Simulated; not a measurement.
# GeB4P: from a guess to a relaxed structure, part 3 of 3

Where does this trial cell of GeB4P go when cell and atoms are let free?

DFT PBE, scalar-relativistic, plane waves, PAW. Earlier steps stand in the parts before.

**4. Full relaxation**

The end of the coarse run is made exact in the group found at a tolerance of 0.06 Å and reduced to its primitive cell.

Input file input.yaml:

```yaml
crystal:
  lattice:
    - [1.5123404467, 0.873150164, 8.1775871693]
    - [-1.5123404467, 0.873150164, 8.1775871693]
    - [0.0, -1.746300328, 8.1775871693]
  atoms:
    - { symbol: Ge, position: [0.0, 0.0, 0.0] }
    - { symbol: B, position: [0.5779036948, 0.5779036948, 0.5779036948] }
    - { symbol: B, position: [0.0940606967, 0.0940606967, 0.0940606967] }
    - { symbol: B, position: [0.9059393033, 0.9059393033, 0.9059393033] }
    - { symbol: B, position: [0.4220963052, 0.4220963052, 0.4220963052] }
    - { symbol: P, position: [0.5, 0.5, 0.5] }
basis:
  ecutwfc: 420
kpoints:
  mp_grid: { grid: [12, 12, 12] }
hamiltonian:
  xc: pbe
scf:
  occupations: { method: gaussian, width: 0.1 }
output:
  forces: true
  stress: true
  eigenvalues: true
relax:
  adjacent_minimum: "off"
  f_tol: 0.01
  max_steps: 80
  cell: { stress_tol: 0.05 }
```

Launch:

```console
dft run input.yaml --threads 1 --pin off --max-ram 2560MiB --backend cpu --events-out ev --progress --plain --runs-dir out
```

Log:

```text
Warning: RAYON_NUM_THREADS=1 ignored (pool sized by the plan → 1); use --threads N
basis.fft_grid_basis auto: the FFT boxes are laid along the combinations [[1, 0, -1], [0, 1, -1], [0, 0, 1]] of the cell's own vectors, 3.025, 3.025 and 8.362 Å long. The dense box has 24×24×60 points. Along the cell's own vectors, as sized, it would have 60×60×60, 6.25 times as many. Of the 12 symmetry operations that the crystal satisfies within crystal.symmetry.tolerance (time reversal apart; of a slab, those that keep its plane) the dense box along the cell's own vectors carries 12, and the one as laid loses 8 of those. basis.fft_grid_basis: typed keeps the cell's own vectors: state it where this run's energies or levels are differenced outside the engine with another run's, or held beside a run that keeps those vectors.
[... 10 set-up lines as earlier in the session ...]
Crystal: 6 atoms, lattice volume = 64.791 Å³
Basis set: ecut = 420 eV, 1239 PW (Γ), FFT grids on a1−a3, a2−a3, a3, exchange–correlation on 48×48×120 points (8 copies of the dense FFT grid, shifted against one another)
Bands: 22, of which v1, the nominal top of the filled ones, is band 16 counted from 1 (15 counted from 0)
[... 1 set-up line as earlier in the session ...]
Space group: R-3m (ITA 166), of the structure as read, at distance tolerance 4.0e-5 Å
k-points: 189 of 1728
[... 10 set-up lines as earlier in the session ...]
SCF iter   1: F=—  HF=-5670.832921 eV  |F-HF|=—  |Δ(HF+E_count)|=         —  Δρ=3.84e-3  dr2=2.25e-2  ethr=1.77e-3  ⟨swp⟩=6.8  Hψ=23245  notcnv=0
preconditioner: auto → Kerker (q_TF=auto, 2.413 Å⁻¹)  [metal: Δε(μ)=0.004 eV  Ē_g=15.754 eV  σ=0.100 eV  W_gap=0.02  n_scr=12 (ndim 8)  ℏωp=25.7 eV  f_vac=0.000  D(μ)=1.85/eV (n_scr^D=4)]
SCF iter   2: F=—  HF=-5670.832212 eV  |F-HF|=—  |Δ(HF+E_count)|=   7.09e-4  Δρ=2.25e-3  dr2=4.36e-3  ethr=7.27e-5  ⟨swp⟩=1.1  Hψ=5686  notcnv=0
SCF iter   3: F=—  HF=-5670.832407 eV  |F-HF|=—  |Δ(HF+E_count)|=   1.95e-4  Δρ=7.39e-4  dr2=6.47e-4  ethr=1.40e-5  ⟨swp⟩=2.0  Hψ=5208  notcnv=0
SCF iter   4: F=—  HF=-5670.832240 eV  |F-HF|=—  |Δ(HF+E_count)|=   1.67e-4  Δρ=2.60e-4  dr2=9.12e-5  ethr=2.09e-6  ⟨swp⟩=2.0  Hψ=5235  notcnv=0
SCF iter   5: F=—  HF=-5670.832240 eV  |F-HF|=—  |Δ(HF+E_count)|=   5.42e-7  Δρ=1.22e-4  dr2=8.67e-6  ethr=2.94e-7  ⟨swp⟩=2.3  Hψ=6521  notcnv=0
SCF iter   6: F=—  HF=-5670.832243 eV  |F-HF|=—  |Δ(HF+E_count)|=   2.63e-6  Δρ=1.36e-5  dr2=1.61e-7  ethr=2.80e-8  ⟨swp⟩=2.5  Hψ=5940  notcnv=0
SCF iter   7: F=-5670.832243 eV  HF=-5670.832243 eV  |F-HF|=6.98e-9  |Δ(HF+E_count)|=   5.06e-8  Δρ=3.89e-6  dr2=1.75e-8  ethr=3.23e-10  ⟨swp⟩=8.5  Hψ=18874  notcnv=0
SCF 1 converged in 7 iterations: F = -5670.832243 eV  dr2 = 1.75e-8
relax step   1: F+E_penalty+E_count = -5670.83224304 eV  Δ(F+E_penalty+E_count) = +0.000e0 eV  max|allowed force component| = 5.170e-2 eV/Å  Δτ_max = 0.0000 Å  P = -0.186 GPa  Ω = 64.791 Å³  (7 SCF iters, dr2 threshold 1.00e-7 eV, accepted)
Crystal: 6 atoms, lattice volume = 64.784 Å³
[... 2 set-up lines as earlier in the session ...]
iter 1 solved again at ethr=3.49e-7 eV; its pass at ethr=3.10e-3 eV (dr2=1.08e-4 eV) is discarded
SCF iter   1: F=—  HF=-5670.832443 eV  |F-HF|=—  |Δ(HF+E_count)|=         —  Δρ=2.50e-4  dr2=1.09e-4  ethr=3.49e-7  ⟨swp⟩=1.2  Hψ=19720  notcnv=0
preconditioner: auto → Kerker (q_TF=auto, 2.413 Å⁻¹)  [metal: Δε(μ)=0.008 eV  Ē_g=15.745 eV  σ=0.100 eV  W_gap=0.04  n_scr=12 (ndim 8)  ℏωp=25.7 eV  f_vac=0.000  D(μ)=1.83/eV (n_scr^D=4)]
SCF iter   2: F=—  HF=-5670.832430 eV  |F-HF|=—  |Δ(HF+E_count)|=   1.28e-5  Δρ=1.41e-4  dr2=3.37e-5  ethr=3.49e-7  ⟨swp⟩=1.0  Hψ=4158  notcnv=0
SCF iter   3: F=-5670.832423 eV  HF=-5670.832423 eV  |F-HF|=9.14e-8  |Δ(HF+E_count)|=   6.99e-6  Δρ=1.55e-5  dr2=1.56e-7  ethr=5.39e-10  ⟨swp⟩=5.3  Hψ=21856  notcnv=0
SCF 2 converged in 3 iterations: F = -5670.832423 eV  dr2 = 1.56e-7
relax step   2: F+E_penalty+E_count = -5670.83242285 eV  Δ(F+E_penalty+E_count) = -1.798e-4 eV  max|allowed force component| = 3.814e-2 eV/Å  Δτ_max = 0.0020 Å  P = -0.103 GPa  Ω = 64.784 Å³  energy of the carried Pulay correction = +7.464e-6 eV  (3 SCF iters, dr2 threshold 1.67e-7 eV, accepted)
Crystal: 6 atoms, lattice volume = 64.888 Å³
Basis set: ecut = 420 eV, 1245 PW (Γ), FFT grids on a1−a3, a2−a3, a3, exchange–correlation on 48×48×120 points (8 copies of the dense FFT grid, shifted against one another)
iter 1 solved again at ethr=5.85e-6 eV; its pass at ethr=3.10e-3 eV (dr2=1.81e-3 eV) is discarded
SCF iter   1: F=—  HF=-5670.832828 eV  |F-HF|=—  |Δ(HF+E_count)|=         —  Δρ=9.45e-4  dr2=1.81e-3  ethr=5.85e-6  ⟨swp⟩=1.2  Hψ=19790  notcnv=0
preconditioner: auto → none  [metal: Δε(μ)=0.015 eV  Ē_g=15.737 eV  σ=0.100 eV  W_gap=0.08  n_scr=6 (ndim 8)  ℏωp=25.7 eV  f_vac=0.000  D(μ)=1.72/eV (n_scr^D=4)]
SCF iter   2: F=—  HF=-5670.832518 eV  |F-HF|=—  |Δ(HF+E_count)|=   3.10e-4  Δρ=3.07e-4  dr2=1.05e-4  ethr=5.83e-6  ⟨swp⟩=1.9  Hψ=4574  notcnv=0
SCF iter   3: F=—  HF=-5670.832503 eV  |F-HF|=—  |Δ(HF+E_count)|=   1.50e-5  Δρ=1.32e-4  dr2=2.35e-5  ethr=3.38e-7  ⟨swp⟩=2.1  Hψ=5322  notcnv=0
SCF iter   4: F=—  HF=-5670.832505 eV  |F-HF|=—  |Δ(HF+E_count)|=   2.10e-6  Δρ=4.37e-5  dr2=6.54e-7  ethr=7.57e-8  ⟨swp⟩=1.4  Hψ=4266  notcnv=0
iter 5 did not close the SCF: its close was put off for the readings that it lacked (scf_convergence_deferred on its scf_iter line)
SCF iter   5: F=-5670.832505 eV  HF=-5670.832505 eV  |F-HF|=2.58e-9  |Δ(HF+E_count)|=   2.90e-7  Δρ=5.33e-6  dr2=1.05e-8  ethr=2.11e-9  ⟨swp⟩=2.6  Hψ=6007  notcnv=0
SCF iter   6: F=-5670.832505 eV  HF=-5670.832505 eV  |F-HF|=9.72e-10  |Δ(HF+E_count)|=   2.93e-9  Δρ=1.37e-6  dr2=6.76e-10  ethr=3.40e-11  ⟨swp⟩=3.4  Hψ=17448  notcnv=0
SCF 3 converged in 6 iterations: F = -5670.832505 eV  dr2 = 6.76e-10
relax step   3: F+E_penalty+E_count = -5670.83250537 eV  Δ(F+E_penalty+E_count) = -8.252e-5 eV  max|allowed force component| = 7.974e-3 eV/Å  Δτ_max = 0.0079 Å  P = -0.056 GPa  Ω = 64.888 Å³  energy of the carried Pulay correction = -1.039e-4 eV  (6 SCF iters, dr2 threshold 9.09e-8 eV, accepted)
Crystal: 6 atoms, lattice volume = 64.826 Å³
iter 1 solved again at ethr=7.00e-7 eV; its pass at ethr=3.10e-3 eV (dr2=2.17e-4 eV) is discarded
SCF iter   1: F=—  HF=-5670.832633 eV  |F-HF|=—  |Δ(HF+E_count)|=         —  Δρ=3.30e-4  dr2=2.17e-4  ethr=7.00e-7  ⟨swp⟩=1.1  Hψ=19663  notcnv=0
preconditioner: auto → none  [metal: Δε(μ)=0.015 eV  Ē_g=15.743 eV  σ=0.100 eV  W_gap=0.08  n_scr=6 (ndim 8)  ℏωp=25.7 eV  f_vac=0.000  D(μ)=1.73/eV (n_scr^D=4)]
SCF iter   2: F=—  HF=-5670.832597 eV  |F-HF|=—  |Δ(HF+E_count)|=   3.64e-5  Δρ=1.01e-4  dr2=1.67e-5  ethr=7.00e-7  ⟨swp⟩=1.9  Hψ=4595  notcnv=0
SCF iter   3: F=—  HF=-5670.832596 eV  |F-HF|=—  |Δ(HF+E_count)|=   1.97e-7  Δρ=4.57e-5  dr2=2.84e-6  ethr=5.39e-8  ⟨swp⟩=2.3  Hψ=5304  notcnv=0
SCF iter   4: F=—  HF=-5670.832595 eV  |F-HF|=—  |Δ(HF+E_count)|=   1.78e-6  Δρ=1.43e-5  dr2=7.86e-8  ethr=9.15e-9  ⟨swp⟩=1.6  Hψ=4573  notcnv=0
iter 5 did not close the SCF: its close was put off for the readings that it lacked (scf_convergence_deferred on its scf_iter line)
SCF iter   5: F=-5670.832595 eV  HF=-5670.832595 eV  |F-HF|=3.89e-10  |Δ(HF+E_count)|=   3.08e-8  Δρ=1.76e-6  dr2=1.32e-9  ethr=2.53e-10  ⟨swp⟩=2.4  Hψ=5897  notcnv=0
SCF iter   6: F=-5670.832595 eV  HF=-5670.832595 eV  |F-HF|=2.00e-11  |Δ(HF+E_count)|=  2.36e-10  Δρ=4.88e-7  dr2=6.50e-11  ethr=4.24e-12  ⟨swp⟩=2.8  Hψ=16683  notcnv=0
SCF 4 converged in 6 iterations: F = -5670.832595 eV  dr2 = 6.50e-11
relax step   4: F+E_penalty+E_count = -5670.83259474 eV  Δ(F+E_penalty+E_count) = -8.937e-5 eV  max|allowed force component| = 3.457e-3 eV/Å  Δτ_max = 0.0018 Å  P = +0.060 GPa  Ω = 64.826 Å³  energy of the carried Pulay correction = -3.805e-5 eV  (6 SCF iters, dr2 threshold 1.46e-8 eV, accepted)
Crystal: 6 atoms, lattice volume = 64.857 Å³
iter 1 solved again at ethr=4.17e-8 eV; its pass at ethr=3.10e-3 eV (dr2=1.29e-5 eV) is discarded
SCF iter   1: F=—  HF=-5670.832573 eV  |F-HF|=—  |Δ(HF+E_count)|=         —  Δρ=1.06e-4  dr2=1.31e-5  ethr=4.17e-8  ⟨swp⟩=2.6  Hψ=23042  notcnv=0
preconditioner: auto → none  [metal: Δε(μ)=0.020 eV  Ē_g=15.740 eV  σ=0.100 eV  W_gap=0.11  n_scr=6 (ndim 8)  ℏωp=25.7 eV  f_vac=0.000  D(μ)=1.70/eV (n_scr^D=4)]
SCF iter   2: F=—  HF=-5670.832572 eV  |F-HF|=—  |Δ(HF+E_count)|=   9.73e-7  Δρ=3.86e-5  dr2=1.33e-6  ethr=4.17e-8  ⟨swp⟩=1.4  Hψ=4621  notcnv=0
SCF iter   3: F=—  HF=-5670.832572 eV  |F-HF|=—  |Δ(HF+E_count)|=   2.12e-7  Δρ=1.18e-5  dr2=2.87e-7  ethr=4.30e-9  ⟨swp⟩=2.6  Hψ=5838  notcnv=0
iter 4 did not close the SCF: its close was put off for the readings that it lacked (scf_convergence_deferred on its scf_iter line)
SCF iter   4: F=-5670.832572 eV  HF=-5670.832572 eV  |F-HF|=9.30e-10  |Δ(HF+E_count)|=   3.02e-8  Δρ=4.78e-6  dr2=7.70e-9  ethr=9.27e-10  ⟨swp⟩=1.7  Hψ=4406  notcnv=0
iter 5 did not close the SCF: its close was put off for the readings that it lacked (scf_convergence_deferred on its scf_iter line)
SCF iter   5: F=-5670.832572 eV  HF=-5670.832572 eV  |F-HF|=1.93e-10  |Δ(HF+E_count)|=   1.84e-9  Δρ=7.24e-7  dr2=3.65e-10  ethr=2.48e-11  ⟨swp⟩=2.1  Hψ=5469  notcnv=0
SCF iter   6: F=-5670.832572 eV  HF=-5670.832572 eV  |F-HF|=1.82e-12  |Δ(HF+E_count)|=  1.00e-11  Δρ=1.57e-7  dr2=7.24e-12  ethr=1.18e-12  ⟨swp⟩=1.9  Hψ=15269  notcnv=0
SCF 5 converged in 6 iterations: F = -5670.832572 eV  dr2 = 7.24e-12
relax step   5: F+E_penalty+E_count = -5670.83257176 eV  Δ(F+E_penalty+E_count) = +2.298e-5 eV  max|allowed force component| = 2.055e-3 eV/Å  Δτ_max = 0.0007 Å  P = +0.012 GPa  Ω = 64.857 Å³  energy of the carried Pulay correction = -7.099e-5 eV  (6 SCF iters, dr2 threshold 1.64e-8 eV, accepted)
Initial wavefunctions: pseudopotential atomic-orbital guess (no wavefunctions were taken with the density)
iter 1 solved again at ethr=1.42e-6 eV; its pass at ethr=3.10e-3 eV (dr2=4.40e-4 eV) is discarded
SCF iter   1: F=—  HF=-5670.832488 eV  |F-HF|=—  |Δ(HF+E_count)|=         —  Δρ=2.00e-4  dr2=5.38e-7  ethr=1.42e-6  ⟨swp⟩=2.5  Hψ=32382  notcnv=0
eigensolver tolerance schedule: the retry pair's looser diagonalisation over-reported the residual by 815.73 of it (diagonalisation noise at 0.60 of the residual, at the tolerance the schedule requests for it); recorded, not acted on — ethr = c·dr2/N_el stays at c = 1.0e-1
preconditioner: auto → none  [metal: Δε(μ)=0.021 eV  Ē_g=15.740 eV  σ=0.100 eV  W_gap=0.12  n_scr=6 (ndim 8)  ℏωp=25.7 eV  f_vac=0.000  D(μ)=1.70/eV (n_scr^D=4)]
SCF iter   2: F=—  HF=-5670.832592 eV  |F-HF|=—  |Δ(HF+E_count)|=   1.03e-4  Δρ=1.00e-4  dr2=1.35e-7  ethr=1.74e-9  ⟨swp⟩=3.0  Hψ=6888  notcnv=0
SCF iter   3: F=—  HF=-5670.832625 eV  |F-HF|=—  |Δ(HF+E_count)|=   3.37e-5  Δρ=1.95e-6  dr2=1.44e-9  ethr=4.35e-10  ⟨swp⟩=1.0  Hψ=4161  notcnv=0
SCF iter   4: F=—  HF=-5670.832625 eV  |F-HF|=—  |Δ(HF+E_count)|=  5.49e-10  Δρ=3.57e-7  dr2=7.54e-11  ethr=4.66e-12  ⟨swp⟩=2.0  Hψ=7083  notcnv=0
iter 5 did not close the SCF: its close was put off for the readings that it lacked (scf_convergence_deferred on its scf_iter line)
SCF iter   5: F=-5670.832625 eV  HF=-5670.832625 eV  |F-HF|=5.46e-12  |Δ(HF+E_count)|=  1.82e-12  Δρ=1.67e-7  dr2=1.15e-11  ethr=1.00e-12  ⟨swp⟩=1.0  Hψ=4159  notcnv=0
iter 6 did not close the SCF: its close was put off for the readings that it lacked (scf_convergence_deferred on its scf_iter line)
SCF iter   6: F=-5670.832625 eV  HF=-5670.832625 eV  |F-HF|=2.73e-12  |Δ(HF+E_count)|=  1.82e-12  Δρ=3.87e-8  dr2=1.64e-12  ethr=1.00e-12  ⟨swp⟩=1.0  Hψ=4160  notcnv=0
iter 7 did not close the SCF: its close was put off for the readings that it lacked (scf_convergence_deferred on its scf_iter line)
SCF iter   7: F=-5670.832625 eV  HF=-5670.832625 eV  |F-HF|=9.09e-13  |Δ(HF+E_count)|=  9.09e-13  Δρ=9.46e-9  dr2=5.76e-14  ethr=1.00e-12  ⟨swp⟩=1.0  Hψ=4160  notcnv=0
iter 8 did not close the SCF: its close was put off for the readings that it lacked (scf_convergence_deferred on its scf_iter line)
SCF iter   8: F=-5670.832625 eV  HF=-5670.832625 eV  |F-HF|=0.00e0  |Δ(HF+E_count)|=  9.09e-13  Δρ=1.86e-9  dr2=1.59e-15  ethr=1.00e-12  ⟨swp⟩=1.0  Hψ=4159  notcnv=0
SCF iter   9: F=-5670.832625 eV  HF=-5670.832625 eV  |F-HF|=0.00e0  |Δ(HF+E_count)|=    0.00e0  Δρ=5.39e-10  dr2=1.98e-16  ethr=1.00e-12  ⟨swp⟩=2.5  Hψ=12847  notcnv=0
SCF 6 converged in 9 iterations: F = -5670.832625 eV  dr2 = 1.98e-16
relax step   6: F+E_penalty+E_count = -5670.83262534 eV  Δ(F+E_penalty+E_count) = -5.358e-5 eV  max|allowed force component| = 2.066e-3 eV/Å  Δτ_max = 0.0000 Å  P = +0.013 GPa  Ω = 64.857 Å³  stress off target by 2.78e-2 GPa  SCF on the basis re-selected at this cell (its energy is not comparable with the rows above)  (9 SCF iters)
basis re-selected at this cell: Δ(F+E_penalty+E_count) = -5.358e-5 eV, ΔP = +0.001 GPa vs the last step (what re-selecting the basis moved, of the pressure what is left beyond the Pulay correction that the steps carried, after the strain that the cell walked since its last selection, with what the two solves' SCF thresholds leave and, on support functions, any second-order correction that the steps lacked; it is no measure of the basis error at this ecutwfc). This SCF's stress stands 2.78e-2 GPa from its target on what of the cell is left free (relax.cell.stress_tol is 5.00e-2 GPa) and its largest allowed force component is 2.07e-3 eV/Å (relax.f_tol is 1.00e-2 eV/Å): within both
SCF converged after 9 iterations
Free energy (F): -5670.832625 eV
Harris-Foulkes:  -5670.832625 eV  (|F-HF|=0.00e0)
Internal energy: -5670.824107 eV  (E = F + TS)
E sigma→0 (E₀):  -5670.828366 eV
Entropy (-TS):   -0.008518 eV (-1.420 meV/atom)
Fermi energy:    9.546892 eV
--- Per-component energies (eV) ---
  E_band       = -74.741611
  E_kinetic    = 370.000329
  E_local      = -2820.384145  (includes V_loc(G=0)·N_el)
  E_nonlocal   = 497.229257
  E_hartree    = 1239.286849
  E_xc         = -264.137877
  E_vxc        = -275.997456  (∫ρ·V_xc dr)
  E_paw        = -2899.741831  (= ΣΔE_a)
  E_vpaw       = -324.163597  (= ΣTr[D̂ρ^β])
  E_aug_tail   = 0.000302  (compensation charges beyond the density's cutoff)
  E_ewald      = -1793.076991
  E_smearing   = -0.008518  (= −TS)
  E_closure    = -0.000000  (closes the sum)
  Σ components = -5670.832625   (vs F -5670.832625, Δ=0.00e0)
--- Forces (eV/Å), atoms counted from 1 ---
  atom   1  Ge    -0.00000000    -0.00000000     0.00000000
  atom   2  B     -0.00000000     0.00000000    -0.00206636
  atom   3  B     -0.00000000     0.00000000    -0.00192990
  atom   4  B      0.00000000    -0.00000000     0.00192990
  atom   5  B      0.00000000    -0.00000000     0.00206636
  atom   6  P     -0.00000000     0.00000000    -0.00000000
  max |Σ_I F_I| component: 8.67e-19 eV/Å
--- Stress (GPa, compression-positive) ---
        0.027787      -0.000000      -0.000000
       -0.000000       0.027787      -0.000000
       -0.000000      -0.000000      -0.017668
  P = ⅓ Tr σ = 0.0126 GPa (0.126 kbar)
--- Band table (eV; the first three rows and the last of 189) ---
  k-point 0: bands = ["-15.3168", "-15.2995", "-15.2995", "-15.2407", "-15.2407", "-5.7459", "-2.8933", "-2.6213", "2.7361", "3.2498", "9.1511", "9.1511", "9.8665", "9.8665", "11.5233", "13.0841", "13.5477", "13.5477", "14.6689", "16.3075", "16.3075", "16.6826"]
  k-point 1: bands = ["-15.3141", "-15.3000", "-15.2943", "-15.2435", "-15.2414", "-5.6221", "-2.8035", "-2.4536", "2.7795", "3.4364", "8.3946", "8.8768", "9.2989", "9.6126", "11.5926", "12.6570", "13.1471", "13.4920", "15.3804", "16.0135", "16.1668", "16.6977"]
  k-point 2: bands = ["-15.3124", "-15.2955", "-15.2802", "-15.2512", "-15.2431", "-5.2545", "-2.5063", "-1.9835", "2.9578", "3.9228", "6.7644", "7.9812", "8.2668", "9.0240", "11.0067", "11.7822", "13.1492", "13.2264", "14.1681", "14.8756", "16.1869", "16.2527"]
  k-point 188: bands = ["-15.3168", "-15.2995", "-15.2995", "-15.2407", "-15.2407", "-5.6929", "-3.6851", "-0.8761", "0.0875", "6.4956", "8.1300", "9.1884", "9.1884", "9.8016", "9.8016", "13.6846", "13.6846", "14.3307", "15.8529", "16.2134", "16.2134", "17.0980"]
--- Relaxed structure (5 steps of the walk, 5 accepted, 1 SCFs on fresh bases) ---
  F+E_penalty+E_count = -5670.83262534 eV   max|allowed force component| = 2.066e-3 eV/Å   (the final SCF, on the basis selected at the relaxed cell)
  cell:  # Å, volume = 64.8570 Å³
    - [1.5112721337226558, 0.8725333732235558, 8.197494879479986]
    - [-1.5112721337226558, 0.8725333732235558, 8.197494879479986]
    - [1.81157006945567e-18, -1.7450667464471117, 8.197494879479986]
  atoms:
    - { symbol: Ge, position: [-1.905868553500642e-20, -1.9058685535006204e-20, -1.90586855350063e-20] }
    - { symbol: B, position: [0.5775426674261392, 0.5775426674261392, 0.5775426674261392] }
    - { symbol: B, position: [0.09403569716236822, 0.09403569716236822, 0.09403569716236822] }
    - { symbol: B, position: [0.9059643028376319, 0.9059643028376319, 0.9059643028376319] }
    - { symbol: B, position: [0.4224573325738607, 0.4224573325738607, 0.4224573325738607] }
    - { symbol: P, position: [0.49999999999999994, 0.49999999999999994, 0.49999999999999994] }
```

It took 1.8 min on 1 thread of Arm Neoverse V1, shared host; peak memory 0.51 GiB.

Relaxation path:

```
step  E - E(step 1) (eV/cell)  largest force component (eV/Å)  pressure (GPa)  volume (Å³)
   1                   0.0000                          0.0517           -0.19        64.79
   2                  -0.0002                          0.0381           -0.10        64.78
   3                  -0.0003                          0.0080           -0.06        64.89
   4                  -0.0004                          0.0035            0.06        64.83
   5                  -0.0003                          0.0021            0.01        64.86
   6                  -0.0004                          0.0021            0.01        64.86
```

Step 1 is the start. Step 6 repeats the geometry before it on a plane-wave basis chosen anew for that cell, so its energy need not be comparable with the rows above.

Lengths and angles in the start's conventional setting:

|  | before | after | change |
| --- | --- | --- | --- |
| a (Å) | 3.025 | 3.023 | -0.1 % |
| b (Å) | 3.025 | 3.023 | -0.1 % |
| c (Å) | 24.533 | 24.592 | +0.2 % |
| volume (Å³/atom) | 10.80 | 10.81 | +0.1 % |
| shortest distance (Å) | 1.751 | 1.749 | -0.1 % |
| space group (0.01 Å) | R-3m | R-3m | same |

Forces and stress were held to the start's 12 operations: a distortion of lower symmetry was not tested.

**5. A further run, with the input changed**

Input file input.yaml:

```yaml
crystal:
  lattice:
    - [1.05789049, 0.61077336, 5.73824642]
    - [-1.05789049, 0.61077336, 5.73824642]
    - [0.0, -1.22154672, 5.73824642]
  atoms:
    - { symbol: Ge, position: [0.0, 0.0, 0.0] }
    - { symbol: B, position: [0.5775426674, 0.5775426674, 0.5775426674] }
    - { symbol: B, position: [0.0940356972, 0.0940356972, 0.0940356972] }
    - { symbol: B, position: [0.9059643028, 0.9059643028, 0.9059643028] }
    - { symbol: B, position: [0.4224573326, 0.4224573326, 0.4224573326] }
    - { symbol: P, position: [0.5, 0.5, 0.5] }
basis:
  ecutwfc: 420
kpoints:
  mp_grid: { grid: [12, 12, 12] }
hamiltonian:
  xc: pbe
scf:
  occupations: { method: gaussian, width: 0.1 }
  max_iter: 60
output:
  forces: true
  eigenvalues: true
  stress: true
```

Launch:

```console
dft run input.yaml --threads 1 --pin off --max-ram 2560MiB --backend cpu --events-out ev --progress --plain --runs-dir out
```

Log, shortened:

```text
Warning: RAYON_NUM_THREADS=1 ignored (pool sized by the plan → 1); use --threads N
[...]
[... 5 set-up lines as earlier in the session ...]
[...]
Crystal: 6 atoms, lattice volume = 22.246 Å³
[...]
  atom   3  B      0.00000000    -0.00000000    11.47641159
  atom   4  B     -0.00000000     0.00000000   -11.47641159
  atom   5  B      0.00000000    -0.00000000   -28.04951292
  atom   6  P      0.00000000     0.00000000     0.00000000
[...]
--- Stress (GPa, compression-positive) ---
      987.794687       0.000000       0.000000
        0.000000     987.794687       0.000000
        0.000000       0.000000    1131.943355
  P = ⅓ Tr σ = 1035.8442 GPa (10358.442 kbar)
--- Band table (eV; the first three rows and the last of 189) ---
[... band rows left out ...]
[...]
```

It took 11 s on 1 thread of Arm Neoverse V1, shared host; peak memory 0.35 GiB.

**6. A look at that input**

The program finished normally. It gives a pressure of 1036 GPa and a largest force of 28.0 eV/Å, far from the sound run.

All distances are much too short, so cores begin to overlap. The shortest distance in the input is 1.22 Å, between atoms 3 (B) and 5 (B).

The cure: restore the intended size.

| run | ending | energy change | pressure (GPa) | gap (eV) | force (eV/Å) | cycles | time |
| --- | --- | --- | --- | --- | --- | --- | --- |
| step 4 | converged | 0 | 0.0 | 0.00 | 0.00 | - | 1.8 min |
| altered | converged | +9.75 eV/atom | 1035.8 | 0.00 | 28.05 | 9 | 11 s |

Changing the structure moves the energy by +9.75 eV/atom, and the pressure goes from 0.0 to 1035.8 GPa and the largest force goes from 0.00 to 28.05 eV/Å.

**7. Summary of results**

The summary covers parts 1 to 3. Changes of volume or cell count from the first structure of part 1.

| quantity | value |
| --- | --- |
| symmetry at the end (tolerance 0.05 Å) | space group R-3m (No. 166) |
| conventional cell | a = 3.023 Å, b = 3.023 Å, c = 24.592 Å, α = 90.00°, β = 90.00°, γ = 120.00° |
| volume | 10.81 Å³/atom |
| energy over the elements, black P | +0.58 eV/atom |
| gap on the mesh | none (metal) |

**Reading.** The space group R-3m (No. 166) is kept, and the volume per atom grows by 14.1 % from the first guess. The formation energy is positive, so the separate elements lie lower. No finished test with a distortion of lower symmetry is shown, so the end may be a saddle point.
